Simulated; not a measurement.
**N: one candidate structure**

Method: DFT PBEsol, scalar-relativistic, plane waves, PAW.

### Step 1. The structure to begin with

Symmetry: R-3c, No. 167, trigonal system. The conventional cell has a = 9.862 Å, b = 9.862 Å, c = 13.207 Å, α = 90.00°, β = 90.00°, γ = 120.00°. N (site symmetry 1) has 1 N at 1.11 Å as nearest neighbours. Around N (site symmetry 3) lie 1 N at 1.11 Å.

Structure file:

```xyz
16
Lattice="4.9309 2.8468 4.4025 -4.9309 2.8468 4.4025 0.0000 -5.6937 4.4025" Properties=species:S:1:pos:R:3 pbc="T T T"
N     2.5455   -2.3932    5.8193
N     3.3453    1.0078    7.3881
N     0.7999    3.4010    5.8193
N     0.0000    0.0000   12.6546
N     2.3854    0.4536    3.6181
N     1.5855   -1.8390    9.5894
N    -0.7999   -3.4010    7.3881
N     0.0000    0.0000    0.5529
N    -2.3854   -0.4536    9.5894
N     0.0000    0.0000    7.1566
N    -2.5455    2.3932    7.3881
N     0.0000    0.0000    6.0509
N    -3.3453   -1.0078    5.8193
N     0.7999    2.2926    9.5894
N    -1.5855    1.8390    3.6181
N    -0.7999   -2.2926    3.6181
```

This is candidate A: structure listed in a database for this formula (R-3c, No. 167).

(A quick probe on a coarse mesh, which set the mesh and smearing, is not shown.)

### Step 3. Rough relaxation on the coarse mesh (candidate A)

Contents of input.yaml:

```yaml
crystal:
  lattice:
    - [4.9308690349, 2.8468385646, 4.4024911852]
    - [-4.9308690349, 2.8468385646, 4.4024911852]
    - [0.0, -5.6936771292, 4.4024911852]
  atoms:
    - { symbol: "N", position: [0.55861181, 0.04238325, 0.72083057] }
    - { symbol: "N", position: [0.95761675, 0.27916943, 0.44138819] }
    - { symbol: "N", position: [0.72083057, 0.55861181, 0.04238325] }
    - { symbol: "N", position: [0.95814088, 0.95814088, 0.95814088] }
    - { symbol: "N", position: [0.54238325, 0.05861181, 0.22083057] }
    - { symbol: "N", position: [0.77916943, 0.45761675, 0.94138819] }
    - { symbol: "N", position: [0.27916943, 0.44138819, 0.95761675] }
    - { symbol: "N", position: [0.04185912, 0.04185912, 0.04185912] }
    - { symbol: "N", position: [0.45761675, 0.94138819, 0.77916943] }
    - { symbol: "N", position: [0.54185912, 0.54185912, 0.54185912] }
    - { symbol: "N", position: [0.44138819, 0.95761675, 0.27916943] }
    - { symbol: "N", position: [0.45814088, 0.45814088, 0.45814088] }
    - { symbol: "N", position: [0.04238325, 0.72083057, 0.55861181] }
    - { symbol: "N", position: [0.94138819, 0.77916943, 0.45761675] }
    - { symbol: "N", position: [0.22083057, 0.54238325, 0.05861181] }
    - { symbol: "N", position: [0.05861181, 0.22083057, 0.54238325] }
basis:
  ecutwfc: 420
kpoints:
  mp_grid: { grid: [3, 3, 3] }
hamiltonian:
  xc: pbesol
scf:
  occupations: { method: gaussian, width: 0.1 }
  lower_state_search: "off"
output:
  forces: true
  stress: true
  eigenvalues: true
relax:
  adjacent_minimum: "off"
  f_tol: 0.04
  max_steps: 70
  cell: { stress_tol: 0.4 }
```

Q: Estimate wall time and peak memory on 1 thread of an x86-64 CPU, shared host.

About 42 s, with a peak of 0.59 GiB.
